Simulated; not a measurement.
**CO2: properties at the relaxed cell**

The task here is to estimate one member of a computed series from the others.

Program: an electronic-structure code. These are calculated values, not measurements.

### The starting structure

It takes space group I-42d (No. 122, tetragonal). The conventional cell has a = 3.965 Å, b = 3.965 Å, c = 5.982 Å, α = 90.00°, β = 90.00°, γ = 90.00°. Around C (site symmetry -4) lie 4 O at 1.40 Å. O (site symmetry 2) is surrounded by 2 C at 1.40 Å.

As a file:

```xyz
6
Lattice="-1.9825 1.9825 2.9912 1.9825 -1.9825 2.9912 1.9825 1.9825 -2.9912" Properties=species:S:1:pos:R:3 pbc="T T T"
C     0.0000    0.0000    0.0000
C     0.0000    1.9825    1.4956
O     0.6514    0.9912    0.7478
O    -0.9912    1.3310    2.2434
O     1.3310    0.9912    3.7390
O     2.9737    0.6514   -0.7478
```


Set-up of the first run:

input.yaml reads:

```yaml
crystal:
  lattice:
    - [-1.9347264736, 1.9347264736, 2.9379933919]
    - [1.9347264736, -1.9347264736, 2.9379933919]
    - [1.9347264736, 1.9347264736, -2.9379933919]
  atoms:
    - { symbol: C, position: [0.0, 0.0, 0.0] }
    - { symbol: C, position: [0.75, 0.25, 0.5] }
    - { symbol: O, position: [0.375, 0.2923924583, 0.4173924583] }
    - { symbol: O, position: [0.7076075417, 0.125, 0.0826075417] }
    - { symbol: O, position: [0.875, 0.9576075417, 0.5826075417] }
    - { symbol: O, position: [0.0423924583, 0.625, 0.9173924583] }
basis:
  ecutwfc: 500
kpoints:
  mp_grid: { grid: [8, 8, 8] }
hamiltonian:
  xc: r2scan
scf:
  occupations: { method: gaussian, width: 0.02 }
output:
  forces: true
  stress: true
  eigenvalues: true
relax:
  adjacent_minimum: "off"
  f_tol: 0.01
  max_steps: 30
  cell: { stress_tol: 0.1, fix: [volume] }
```

On the command line:

```console
$ dft run input.yaml --threads 2 --pin off --max-ram 5120MiB --backend cpu --events-out ev --progress --plain --runs-dir out
```

Among the steps run: Point at V/V0 = 0.97; Volume × 1.03; Volume × 0.94; Point at V/V0 = 1.06; The cell scaled to 0.91 of its volume; Point at V/V0 = 1.10; The cell scaled to 0.88 of its volume.

One of the session's tables, all rows but one given; the rest of the session is left out.

| volume (Å³/atom) | energy above the lowest point (meV/atom) | pressure (GPa) | gap on the mesh (eV) |
| --- | --- | --- | --- |
| 6.651 | 63.9 | 24.93 | 8.58 |
| 6.878 | 34.2 | 17.34 | 8.62 |
| 7.105 | 14.5 | 10.73 | 8.63 |
| 7.332 | 3.5 | 5.01 | 8.62 |
| 7.558 | 0.0 | 0.01 | 8.60 |
| 7.785 | ? | ? | ? |
| 8.012 | 12.0 | -8.12 | 8.50 |
| 8.314 | 31.5 | -12.49 | 8.40 |

**Question.** Estimate the row for volume (Å³/atom) = 7.785.

Worked estimate for «energy above the lowest point (meV/atom)». A straight line through the neighbours (7.558, 0.0) and (8.012, 12.0) gives 0.0 + (12.0 − 0.0) × (7.785 − 7.558) / (8.012 − 7.558) = 6.0; a parabola fitted to 4 rows on both sides gives 3.2.

**Answer.** energy above the lowest point (meV/atom): 3.1; pressure (GPa): -4.31; gap on the mesh (eV): 8.55. In «energy above the lowest point (meV/atom)» the line misses by +2.9 and the parabola by +0.1.

Timing: 8 of the runs behind this (inputs of 6 atoms) needed 14 to 37 s of wall time each (median 28 s), on 2 threads of AMD EPYC 7B13 (Zen 3) or AMD EPYC 7R43 (Zen 3). The hosts were shared, so the times are rough. The program was a development build.
